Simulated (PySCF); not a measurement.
# From one method to the next for AtF

Starting from one script, swap the method and compare what comes out for AtF.

Program: PySCF 2.14.0. Level of theory: each script names its method and basis. These are calculated values, not measurements.

5 further runs of the same task are left out: 1 for a known fault of the program, 4 that didn't finish.

## Step 1: Where the work starts

AtF: 2 atoms, charge 0, spin multiplicity 1.

Bond lengths: At1–F2 1.938 Å.

## Step 2: The run that the others are compared with

File input.py:

```python
from pyscf import gto, dft

mol = gto.M(
    atom='At 0 0 0; F 0 0 1.938',
    basis='sbkjc',
    ecp={'At': 'sbkjc', 'F': 'sbkjc'},
    charge=0,
    spin=0,
    verbose=4,
)
mf = dft.RKS(mol, xc='camb3lyp')
mf.kernel()
mf.dip_moment()
print('orbital energies (hartree):', mf.mo_energy[..., max(0, mol.nelec[1]-3):mol.nelec[0]+3].round(4))
```

Run with:

```
> python input.py
```

Log, shortened:

```text
[lines on the frontier levels of each cycle are left out]
PySCF version 2.14.0

[INPUT] verbose = 4
[INPUT] num. atoms = 2
[INPUT] num. electrons = 14
[INPUT] charge = 0
[INPUT] spin (= nelec alpha-beta = 2S) = 0
[INPUT] symmetry False subgroup None
[INPUT] Mole.unit = angstrom
[INPUT] Symbol           X                Y                Z      unit          X                Y                Z       unit  Magmom
[INPUT]  1 At     0.000000000000   0.000000000000   0.000000000000 AA    0.000000000000   0.000000000000   0.000000000000 Bohr   0.0
[INPUT]  2 F      0.000000000000   0.000000000000   1.938000000000 AA    0.000000000000   0.000000000000   3.662289229407 Bohr   0.0

nuclear repulsion = 13.3796095640248
number of shells = 8
number of NR pGTOs = 36
number of NR cGTOs = 16
basis = sbkjc
ecp = {'At': 'sbkjc', 'F': 'sbkjc'}

******** <class 'pyscf.dft.rks.RKS'> ********
method = RKS
initial guess = minao
damping factor = 0
level_shift factor = 0
DIIS = <class 'pyscf.scf.diis.CDIIS'>
diis_start_cycle = 1
diis_space = 8
diis_damp = 0
SCF conv_tol = 1e-09
SCF conv_tol_grad = None
SCF max_cycles = 50
direct_scf = True
direct_scf_tol = 1e-13
XC library pyscf.dft.libxc version 7.0.0
    S. Lehtola, C. Steigemann, M. J.T. Oliveira, and M. A.L. Marques.,  SoftwareX 7, 1–5 (2018)
XC functionals = camb3lyp
    T. Yanai, D. P. Tew, and N. C. Handy.,  Chem. Phys. Lett. 393, 51 (2004)
radial grids:
    Treutler-Ahlrichs [JCP 102, 346 (1995); DOI:10.1063/1.469408] (M4) radial grids

becke partition: Becke, JCP 88, 2547 (1988); DOI:10.1063/1.454033
pruning grids: <function nwchem_prune>
grids dens level: 3
symmetrized grids: False
atomic radii adjust function: <function treutler_atomic_radii_adjust>
small_rho_cutoff = 0
Set gradient conv threshold to 3.16228e-05
Initial guess from minao.
tot grids = 38272
init E= -34.0938801065375
cycle= 1 E= -34.2176444282734  delta_E= -0.124  |g|= 2.17  |ddm|= 3.27
cycle= 2 E= -34.2280068403343  delta_E= -0.0104  |g|= 1.94  |ddm|= 2.97
cycle= 3 E= -35.2079605671433  delta_E= -0.98  |g|= 0.0913  |ddm|=  1.8
cycle= 4 E= -35.2102933913307  delta_E= -0.00233  |g|= 0.00925  |ddm|= 0.0983
cycle= 5 E= -35.2103156760524  delta_E= -2.23e-05  |g|= 0.00391  |ddm|= 0.0132
cycle= 6 E= -35.2103187762869  delta_E= -3.1e-06  |g|= 0.000422  |ddm|= 0.00315
cycle= 7 E= -35.2103188117868  delta_E= -3.55e-08  |g|= 6.1e-06  |ddm|= 0.000352
cycle= 8 E= -35.2103188117964  delta_E= -9.65e-12  |g|= 2.95e-06  |ddm|= 1.21e-05
Extra cycle  E= -35.2103188117947  delta_E= 1.71e-12  |g|= 4.21e-06  |ddm|= 5.66e-06
converged SCF energy = -35.2103188117947
Dipole moment(X, Y, Z, Debye): -0.00000, -0.00000, -3.18679
orbital energies (hartree): [-0.4981 -0.3354 -0.3354 -0.0844  0.1665  0.1665]
```

Run time: 1.2 s. Hardware: 1 thread, shared host.

In short: E(SCF) = -35.210319 Eh, 8 cycles, μ = 3.19 D.

The bond length is a typed value, not an optimised one.

## Step 3: M062x

Edit 1 changes functional: camb3lyp → m062x.

input.py, as its differences from that of step 2:

```diff
@@ -10,3 +10,3 @@
 )
-mf = dft.RKS(mol, xc='camb3lyp')
+mf = dft.RKS(mol, xc='m062x')
 mf.kernel()
```

Run with:

```
> python input.py
```

Log, shortened:

```text
[lines on the frontier levels of each cycle are left out]
PySCF version 2.14.0

[INPUT] verbose = 4
[INPUT] num. atoms = 2
[INPUT] num. electrons = 14
[INPUT] charge = 0
[INPUT] spin (= nelec alpha-beta = 2S) = 0
[INPUT] symmetry False subgroup None
[INPUT] Mole.unit = angstrom
[INPUT] Symbol           X                Y                Z      unit          X                Y                Z       unit  Magmom
[INPUT]  1 At     0.000000000000   0.000000000000   0.000000000000 AA    0.000000000000   0.000000000000   0.000000000000 Bohr   0.0
[INPUT]  2 F      0.000000000000   0.000000000000   1.938000000000 AA    0.000000000000   0.000000000000   3.662289229407 Bohr   0.0

nuclear repulsion = 13.3796095640248
number of shells = 8
number of NR pGTOs = 36
number of NR cGTOs = 16
basis = sbkjc
ecp = {'At': 'sbkjc', 'F': 'sbkjc'}

******** <class 'pyscf.dft.rks.RKS'> ********
method = RKS
initial guess = minao
damping factor = 0
level_shift factor = 0
DIIS = <class 'pyscf.scf.diis.CDIIS'>
diis_start_cycle = 1
diis_space = 8
diis_damp = 0
SCF conv_tol = 1e-09
SCF conv_tol_grad = None
SCF max_cycles = 50
direct_scf = True
direct_scf_tol = 1e-13
XC library pyscf.dft.libxc version 7.0.0
    S. Lehtola, C. Steigemann, M. J.T. Oliveira, and M. A.L. Marques.,  SoftwareX 7, 1–5 (2018)
XC functionals = m062x
    Y. Zhao and D. G. Truhlar.,  Theor. Chem. Acc. 120, 215 (2008)
    Y. Zhao and D. G. Truhlar.,  Theor. Chem. Acc. 120, 215 (2008)
radial grids:
    Treutler-Ahlrichs [JCP 102, 346 (1995); DOI:10.1063/1.469408] (M4) radial grids

becke partition: Becke, JCP 88, 2547 (1988); DOI:10.1063/1.454033
pruning grids: <function nwchem_prune>
grids dens level: 3
symmetrized grids: False
atomic radii adjust function: <function treutler_atomic_radii_adjust>
small_rho_cutoff = 0
Set gradient conv threshold to 3.16228e-05
Initial guess from minao.
tot grids = 38272
init E= -34.0943462707407
cycle= 1 E= -34.4045267667923  delta_E= -0.31  |g|= 1.98  |ddm|= 3.25
cycle= 2 E= -34.4167984174095  delta_E= -0.0123  |g|= 1.77  |ddm|= 2.71
cycle= 3 E= -35.2137730988398  delta_E= -0.797  |g|= 0.0346  |ddm|= 1.59
cycle= 4 E= -35.2143956549353  delta_E= -0.000623  |g|= 0.0104  |ddm|= 0.0671
cycle= 5 E= -35.2144198984263  delta_E= -2.42e-05  |g|= 0.00129  |ddm|= 0.0114
cycle= 6 E= -35.2144202652355  delta_E= -3.67e-07  |g|= 0.000101  |ddm|= 0.00122
cycle= 7 E= -35.2144202676055  delta_E= -2.37e-09  |g|= 9.44e-06  |ddm|= 0.000118
cycle= 8 E= -35.2144202676276  delta_E= -2.2e-11  |g|= 4.98e-07  |ddm|= 1.05e-05
Extra cycle  E= -35.2144202676276  delta_E= -3.55e-14  |g|= 3.87e-07  |ddm|= 8.96e-07
converged SCF energy = -35.2144202676276
Dipole moment(X, Y, Z, Debye): -0.00000, -0.00000, -3.35388
orbital energies (hartree): [-0.523  -0.3267 -0.3267 -0.0934  0.1572  0.1572]
```

Wall time 1.1 s (1 thread, shared host).

Outcome: E(SCF) = -35.214420 Eh, 8 cycles, μ = 3.35 D.

## Step 4: ROKS

Edit 2 changes SCF type: RKS → ROKS.

input.py, as its differences from that of step 2:

```diff
@@ -10,3 +10,3 @@
 )
-mf = dft.RKS(mol, xc='camb3lyp')
+mf = dft.ROKS(mol, xc='camb3lyp')
 mf.kernel()
```

Run with:

```
> python input.py
```

Log, shortened:

```text
[lines on the frontier levels of each cycle are left out]
PySCF version 2.14.0

[INPUT] verbose = 4
[INPUT] num. atoms = 2
[INPUT] num. electrons = 14
[INPUT] charge = 0
[INPUT] spin (= nelec alpha-beta = 2S) = 0
[INPUT] symmetry False subgroup None
[INPUT] Mole.unit = angstrom
[INPUT] Symbol           X                Y                Z      unit          X                Y                Z       unit  Magmom
[INPUT]  1 At     0.000000000000   0.000000000000   0.000000000000 AA    0.000000000000   0.000000000000   0.000000000000 Bohr   0.0
[INPUT]  2 F      0.000000000000   0.000000000000   1.938000000000 AA    0.000000000000   0.000000000000   3.662289229407 Bohr   0.0

nuclear repulsion = 13.3796095640248
number of shells = 8
number of NR pGTOs = 36
number of NR cGTOs = 16
basis = sbkjc
ecp = {'At': 'sbkjc', 'F': 'sbkjc'}

******** <class 'pyscf.dft.roks.ROKS'> ********
method = ROKS
initial guess = minao
damping factor = 0
level_shift factor = 0
DIIS = <class 'pyscf.scf.diis.CDIIS'>
diis_start_cycle = 1
diis_space = 8
diis_damp = 0
SCF conv_tol = 1e-09
SCF conv_tol_grad = None
SCF max_cycles = 50
direct_scf = True
direct_scf_tol = 1e-13
num. doubly occ = 7  num. singly occ = 0
XC library pyscf.dft.libxc version 7.0.0
    S. Lehtola, C. Steigemann, M. J.T. Oliveira, and M. A.L. Marques.,  SoftwareX 7, 1–5 (2018)
XC functionals = camb3lyp
    T. Yanai, D. P. Tew, and N. C. Handy.,  Chem. Phys. Lett. 393, 51 (2004)
radial grids:
    Treutler-Ahlrichs [JCP 102, 346 (1995); DOI:10.1063/1.469408] (M4) radial grids

becke partition: Becke, JCP 88, 2547 (1988); DOI:10.1063/1.454033
pruning grids: <function nwchem_prune>
grids dens level: 3
symmetrized grids: False
atomic radii adjust function: <function treutler_atomic_radii_adjust>
small_rho_cutoff = 0
Set gradient conv threshold to 3.16228e-05
tot grids = 38272
init E= -34.0938801065375
cycle= 1 E= -34.2176444282709  delta_E= -0.124  |g|= 2.17  |ddm|= 2.31
cycle= 2 E= -34.2280068403336  delta_E= -0.0104  |g|= 1.94  |ddm|=  2.1
cycle= 3 E= -35.2079605671431  delta_E= -0.98  |g|= 0.0913  |ddm|= 1.27
cycle= 4 E= -35.2102933913307  delta_E= -0.00233  |g|= 0.00925  |ddm|= 0.0695
cycle= 5 E= -35.2103156760524  delta_E= -2.23e-05  |g|= 0.00391  |ddm|= 0.00931
cycle= 6 E= -35.2103187762868  delta_E= -3.1e-06  |g|= 0.000422  |ddm|= 0.00223
cycle= 7 E= -35.2103188117868  delta_E= -3.55e-08  |g|= 6.1e-06  |ddm|= 0.000249
cycle= 8 E= -35.2103188117965  delta_E= -9.7e-12  |g|= 2.95e-06  |ddm|= 8.58e-06
Extra cycle  E= -35.2103188117947  delta_E= 1.71e-12  |g|= 4.21e-06  |ddm|= 4.01e-06
converged SCF energy = -35.2103188117947
Dipole moment(X, Y, Z, Debye): -0.00000, -0.00000, -3.18679
orbital energies (hartree): [-0.4981 -0.3354 -0.3354 -0.0844  0.1665  0.1665]
```

Wall time 1.4 s (1 thread, shared host).

Result: E(SCF) = -35.210319 Eh (no change), 8 cycles, μ = 3.19 D.

## Step 5: Tpss

Edit 3 changes functional: camb3lyp → tpss.

input.py, as its differences from that of step 2:

```diff
@@ -10,3 +10,3 @@
 )
-mf = dft.RKS(mol, xc='camb3lyp')
+mf = dft.RKS(mol, xc='tpss')
 mf.kernel()
```

Run with:

```
> python input.py
```

Log:

```text
PySCF version 2.14.0

[INPUT] verbose = 4
[INPUT] num. atoms = 2
[INPUT] num. electrons = 14
[INPUT] charge = 0
[INPUT] spin (= nelec alpha-beta = 2S) = 0
[INPUT] symmetry False subgroup None
[INPUT] Mole.unit = angstrom
[INPUT] Symbol           X                Y                Z      unit          X                Y                Z       unit  Magmom
[INPUT]  1 At     0.000000000000   0.000000000000   0.000000000000 AA    0.000000000000   0.000000000000   0.000000000000 Bohr   0.0
[INPUT]  2 F      0.000000000000   0.000000000000   1.938000000000 AA    0.000000000000   0.000000000000   3.662289229407 Bohr   0.0

nuclear repulsion = 13.3796095640248
number of shells = 8
number of NR pGTOs = 36
number of NR cGTOs = 16
basis = sbkjc
ecp = {'At': 'sbkjc', 'F': 'sbkjc'}

******** <class 'pyscf.dft.rks.RKS'> ********
method = RKS
initial guess = minao
damping factor = 0
level_shift factor = 0
DIIS = <class 'pyscf.scf.diis.CDIIS'>
diis_start_cycle = 1
diis_space = 8
diis_damp = 0
SCF conv_tol = 1e-09
SCF conv_tol_grad = None
SCF max_cycles = 50
direct_scf = True
direct_scf_tol = 1e-13
XC library pyscf.dft.libxc version 7.0.0
    S. Lehtola, C. Steigemann, M. J.T. Oliveira, and M. A.L. Marques.,  SoftwareX 7, 1–5 (2018)
XC functionals = tpss
    J. Tao, J. P. Perdew, V. N. Staroverov, and G. E. Scuseria.,  Phys. Rev. Lett. 91, 146401 (2003)
    J. P. Perdew, J. Tao, V. N. Staroverov, and G. E. Scuseria.,  J. Chem. Phys. 120, 6898 (2004)
    J. Tao, J. P. Perdew, V. N. Staroverov, and G. E. Scuseria.,  Phys. Rev. Lett. 91, 146401 (2003)
    J. P. Perdew, J. Tao, V. N. Staroverov, and G. E. Scuseria.,  J. Chem. Phys. 120, 6898 (2004)
radial grids:
    Treutler-Ahlrichs [JCP 102, 346 (1995); DOI:10.1063/1.469408] (M4) radial grids

becke partition: Becke, JCP 88, 2547 (1988); DOI:10.1063/1.454033
pruning grids: <function nwchem_prune>
grids dens level: 3
symmetrized grids: False
atomic radii adjust function: <function treutler_atomic_radii_adjust>
small_rho_cutoff = 0
Set gradient conv threshold to 3.16228e-05
Initial guess from minao.
tot grids = 38272
init E= -34.2966514105315
  HOMO = 0.0482481401891024  LUMO = 0.0653175181524426  gap/eV = 0.46448
cycle= 1 E= -33.6557992275219  delta_E= 0.641  |g|= 2.69  |ddm|=  3.5
  HOMO = -0.23902963376597  LUMO = -0.220383514460143  gap/eV = 0.50739
cycle= 2 E= -33.3956341363329  delta_E= 0.26  |g|= 2.41  |ddm|= 3.89
  HOMO = -0.252281612938362  LUMO = -0.150509726005731  gap/eV = 2.76935
cycle= 3 E= -35.2113095186997  delta_E= -1.82  |g|= 0.428  |ddm|= 2.82
  HOMO = -0.231869705949788  LUMO = -0.141471353559569  gap/eV = 2.45986
cycle= 4 E= -35.2531102771571  delta_E= -0.0418  |g|= 0.0572  |ddm|= 0.514
  HOMO = -0.248391573485491  LUMO = -0.154743011273908  gap/eV = 2.54831
cycle= 5 E= -35.2545001645243  delta_E= -0.00139  |g|= 0.0421  |ddm|= 0.187
  HOMO = -0.246058494530579  LUMO = -0.153639009939563  gap/eV = 2.51486
cycle= 6 E= -35.2550130181095  delta_E= -0.000513  |g|= 0.000994  |ddm|= 0.0507
  HOMO = -0.2461277322559  LUMO = -0.153695731435925  gap/eV = 2.51520
cycle= 7 E= -35.2550135371524  delta_E= -5.19e-07  |g|= 0.000111  |ddm|= 0.0022
  HOMO = -0.246079248931734  LUMO = -0.153649564397412  gap/eV = 2.51514
cycle= 8 E= -35.2550135411868  delta_E= -4.03e-09  |g|= 5.75e-05  |ddm|= 0.000261
  HOMO = -0.246082107873552  LUMO = -0.153652962608653  gap/eV = 2.51513
cycle= 9 E= -35.2550135420198  delta_E= -8.33e-10  |g|= 5.4e-06  |ddm|= 5.36e-05
  HOMO = -0.246082387667353  LUMO = -0.153653661504689  gap/eV = 2.51511
Extra cycle  E= -35.2550135419819  delta_E= 3.79e-11  |g|= 1.39e-05  |ddm|= 1.73e-05
converged SCF energy = -35.2550135419819
Dipole moment(X, Y, Z, Debye): -0.00000, -0.00000, -2.86027
orbital energies (hartree): [-0.3702 -0.2461 -0.2461 -0.1537  0.1237  0.1237]
```

Run time: 1.3 s. Hardware: 1 thread, shared host.

Outcome: E(SCF) = -35.255014 Eh, 9 cycles, μ = 2.86 D.

## Step 6: Hse06

Edit 4 changes functional: camb3lyp → hse06.

input.py, as its differences from that of step 2:

```diff
@@ -10,3 +10,3 @@
 )
-mf = dft.RKS(mol, xc='camb3lyp')
+mf = dft.RKS(mol, xc='hse06')
 mf.kernel()
```

Run with:

```
> python input.py
```

Log:

```text
PySCF version 2.14.0

[INPUT] verbose = 4
[INPUT] num. atoms = 2
[INPUT] num. electrons = 14
[INPUT] charge = 0
[INPUT] spin (= nelec alpha-beta = 2S) = 0
[INPUT] symmetry False subgroup None
[INPUT] Mole.unit = angstrom
[INPUT] Symbol           X                Y                Z      unit          X                Y                Z       unit  Magmom
[INPUT]  1 At     0.000000000000   0.000000000000   0.000000000000 AA    0.000000000000   0.000000000000   0.000000000000 Bohr   0.0
[INPUT]  2 F      0.000000000000   0.000000000000   1.938000000000 AA    0.000000000000   0.000000000000   3.662289229407 Bohr   0.0

nuclear repulsion = 13.3796095640248
number of shells = 8
number of NR pGTOs = 36
number of NR cGTOs = 16
basis = sbkjc
ecp = {'At': 'sbkjc', 'F': 'sbkjc'}

******** <class 'pyscf.dft.rks.RKS'> ********
method = RKS
initial guess = minao
damping factor = 0
level_shift factor = 0
DIIS = <class 'pyscf.scf.diis.CDIIS'>
diis_start_cycle = 1
diis_space = 8
diis_damp = 0
SCF conv_tol = 1e-09
SCF conv_tol_grad = None
SCF max_cycles = 50
direct_scf = True
direct_scf_tol = 1e-13
XC library pyscf.dft.libxc version 7.0.0
    S. Lehtola, C. Steigemann, M. J.T. Oliveira, and M. A.L. Marques.,  SoftwareX 7, 1–5 (2018)
XC functionals = hse06
    J. Heyd, G. E. Scuseria, and M. Ernzerhof.,  J. Chem. Phys. 118, 8207 (2003)
    J. Heyd, G. E. Scuseria, and M. Ernzerhof.,  J. Chem. Phys. 124, 219906 (2006)
    A. V. Krukau, O. A. Vydrov, A. F. Izmaylov, and G. E. Scuseria.,  J. Chem. Phys. 125, 224106 (2006)
radial grids:
    Treutler-Ahlrichs [JCP 102, 346 (1995); DOI:10.1063/1.469408] (M4) radial grids

becke partition: Becke, JCP 88, 2547 (1988); DOI:10.1063/1.454033
pruning grids: <function nwchem_prune>
grids dens level: 3
symmetrized grids: False
atomic radii adjust function: <function treutler_atomic_radii_adjust>
small_rho_cutoff = 0
Set gradient conv threshold to 3.16228e-05
Initial guess from minao.
tot grids = 38272
init E= -34.2200369967894
  HOMO = 0.00463945039021163  LUMO = 0.0469541504749122  gap/eV = 1.15144
cycle= 1 E= -34.0126736724278  delta_E= 0.207  |g|= 2.38  |ddm|= 3.38
  HOMO = -0.263440576294931  LUMO = -0.23237936649956  gap/eV = 0.84522
cycle= 2 E= -33.8436720447266  delta_E= 0.169  |g|= 2.17  |ddm|= 3.42
  HOMO = -0.283298076574056  LUMO = -0.152540835661334  gap/eV = 3.55809
cycle= 3 E= -35.2183405005656  delta_E= -1.37  |g|= 0.227  |ddm|= 2.31
  HOMO = -0.266066103202274  LUMO = -0.135496862659717  gap/eV = 3.55297
cycle= 4 E= -35.2305394485547  delta_E= -0.0122  |g|= 0.0261  |ddm|= 0.265
  HOMO = -0.2752862870918  LUMO = -0.142951023795034  gap/eV = 3.60103
cycle= 5 E= -35.230837516149  delta_E= -0.000298  |g|= 0.00733  |ddm|= 0.0679
  HOMO = -0.274086019795525  LUMO = -0.142167795624371  gap/eV = 3.58968
cycle= 6 E= -35.2308547281974  delta_E= -1.72e-05  |g|= 0.000254  |ddm|= 0.0107
  HOMO = -0.274114189567175  LUMO = -0.142187591209893  gap/eV = 3.58991
cycle= 7 E= -35.23085474314  delta_E= -1.49e-08  |g|= 8.45e-05  |ddm|= 0.000318
  HOMO = -0.274109255003913  LUMO = -0.142180309563625  gap/eV = 3.58997
cycle= 8 E= -35.2308547448257  delta_E= -1.69e-09  |g|= 1.29e-05  |ddm|= 7.05e-05
  HOMO = -0.274109662305577  LUMO = -0.142180169752618  gap/eV = 3.58998
cycle= 9 E= -35.2308547448656  delta_E= -3.99e-11  |g|= 5.8e-07  |ddm|= 1.2e-05
  HOMO = -0.274109669411311  LUMO = -0.142180123806535  gap/eV = 3.58999
Extra cycle  E= -35.2308547448654  delta_E= 2.13e-13  |g|= 1.17e-06  |ddm|= 1.56e-06
converged SCF energy = -35.2308547448654
Dipole moment(X, Y, Z, Debye):  0.00000, -0.00000, -3.02422
orbital energies (hartree): [-0.4292 -0.2741 -0.2741 -0.1422  0.1271  0.1271]
```

Run time: 1.4 s. Hardware: 1 thread, shared host.

Outcome: E(SCF) = -35.230855 Eh, 9 cycles, μ = 3.02 D.

## Step 7: Hf,lyp

Edit 5 changes functional: camb3lyp → hf,lyp.

input.py, as its differences from that of step 2:

```diff
@@ -10,3 +10,3 @@
 )
-mf = dft.RKS(mol, xc='camb3lyp')
+mf = dft.RKS(mol, xc='hf,lyp')
 mf.kernel()
```

Run with:

```
> python input.py
```

Log:

```text
PySCF version 2.14.0

[INPUT] verbose = 4
[INPUT] num. atoms = 2
[INPUT] num. electrons = 14
[INPUT] charge = 0
[INPUT] spin (= nelec alpha-beta = 2S) = 0
[INPUT] symmetry False subgroup None
[INPUT] Mole.unit = angstrom
[INPUT] Symbol           X                Y                Z      unit          X                Y                Z       unit  Magmom
[INPUT]  1 At     0.000000000000   0.000000000000   0.000000000000 AA    0.000000000000   0.000000000000   0.000000000000 Bohr   0.0
[INPUT]  2 F      0.000000000000   0.000000000000   1.938000000000 AA    0.000000000000   0.000000000000   3.662289229407 Bohr   0.0

nuclear repulsion = 13.3796095640248
number of shells = 8
number of NR pGTOs = 36
number of NR cGTOs = 16
basis = sbkjc
ecp = {'At': 'sbkjc', 'F': 'sbkjc'}

******** <class 'pyscf.dft.rks.RKS'> ********
method = RKS
initial guess = minao
damping factor = 0
level_shift factor = 0
DIIS = <class 'pyscf.scf.diis.CDIIS'>
diis_start_cycle = 1
diis_space = 8
diis_damp = 0
SCF conv_tol = 1e-09
SCF conv_tol_grad = None
SCF max_cycles = 50
direct_scf = True
direct_scf_tol = 1e-13
XC library pyscf.dft.libxc version 7.0.0
    S. Lehtola, C. Steigemann, M. J.T. Oliveira, and M. A.L. Marques.,  SoftwareX 7, 1–5 (2018)
XC functionals = hf,lyp
    C. Lee, W. Yang, and R. G. Parr.,  Phys. Rev. B 37, 785 (1988)
    B. Miehlich, A. Savin, H. Stoll, and H. Preuss.,  Chem. Phys. Lett. 157, 200 (1989)
radial grids:
    Treutler-Ahlrichs [JCP 102, 346 (1995); DOI:10.1063/1.469408] (M4) radial grids

becke partition: Becke, JCP 88, 2547 (1988); DOI:10.1063/1.454033
pruning grids: <function nwchem_prune>
grids dens level: 3
symmetrized grids: False
atomic radii adjust function: <function treutler_atomic_radii_adjust>
small_rho_cutoff = 0
Set gradient conv threshold to 3.16228e-05
Initial guess from minao.
tot grids = 38272
init E= -33.8245817205352
  HOMO = -0.165295795837516  LUMO = -0.018874351884574  gap/eV = 3.98433
cycle= 1 E= -34.7979739829224  delta_E= -0.973  |g|= 1.17  |ddm|= 2.94
  HOMO = -0.397083043891537  LUMO = -0.121959811117145  gap/eV = 7.48648
cycle= 2 E= -34.9653662875456  delta_E= -0.167  |g|= 0.825  |ddm|= 1.45
  HOMO = -0.415713384502216  LUMO = -0.0480548609738154  gap/eV = 10.00450
cycle= 3 E= -35.1045850460092  delta_E= -0.139  |g|= 0.0533  |ddm|= 0.601
  HOMO = -0.41585024965562  LUMO = -0.0318697587712724  gap/eV = 10.44864
cycle= 4 E= -35.1057167264357  delta_E= -0.00113  |g|= 0.0107  |ddm|= 0.0832
  HOMO = -0.416153709330329  LUMO = -0.0331400955448398  gap/eV = 10.42233
cycle= 5 E= -35.1057962979033  delta_E= -7.96e-05  |g|= 0.00286  |ddm|= 0.0247
  HOMO = -0.416519776852095  LUMO = -0.0330572766715811  gap/eV = 10.43455
cycle= 6 E= -35.1058004168877  delta_E= -4.12e-06  |g|= 0.000387  |ddm|= 0.00543
  HOMO = -0.416473807095938  LUMO = -0.0329661239054222  gap/eV = 10.43578
cycle= 7 E= -35.1058004849798  delta_E= -6.81e-08  |g|= 1.63e-05  |ddm|= 0.00068
  HOMO = -0.416484203851877  LUMO = -0.0329809800187237  gap/eV = 10.43565
cycle= 8 E= -35.1058004851158  delta_E= -1.36e-10  |g|= 1.53e-06  |ddm|= 3.5e-05
  HOMO = -0.416483717766981  LUMO = -0.0329803383245257  gap/eV = 10.43566
Extra cycle  E= -35.1058004851164  delta_E= -6.54e-13  |g|= 7.88e-07  |ddm|= 2.44e-06
converged SCF energy = -35.1058004851164
Dipole moment(X, Y, Z, Debye): -0.00000, -0.00000, -3.84925
orbital energies (hartree): [-0.6396 -0.4165 -0.4165 -0.033   0.2038  0.2038]
```

It took 0.9 s on 1 thread, shared host.

Outcome: E(SCF) = -35.105800 Eh, 8 cycles, μ = 3.85 D.

## Step 8: Comparison

```tsv
run	E(SCF) (hartree)	from base (eV)	cycles	gap (eV)	SCF dipole (D)
base	-35.210319	0	8	6.83	3.19
m062x	-35.214420	not comparable	8	6.35	3.35
ROKS	-35.210319	0.0000	8	n/a	3.19
tpss	-35.255014	not comparable	9	2.51	2.86
hse06	-35.230855	not comparable	9	3.59	3.02
hf,lyp	-35.105800	not comparable	8	10.44	3.85
```

Wall time on 1 thread, shared host, start-up included: base 1.2 s; m062x 1.1 s; ROKS 1.4 s; tpss 1.3 s; hse06 1.4 s; hf,lyp 0.9 s.

What this shows: The SCF energy stays the same, to the digits that matter, with ROKS. The gap between the frontier levels is 2.5 eV with tpss (0 % exact exchange) and 6.3 eV with m062x (54 %): exact exchange opens it. Total energies of different functionals can't be compared with each other; differences within one functional can.
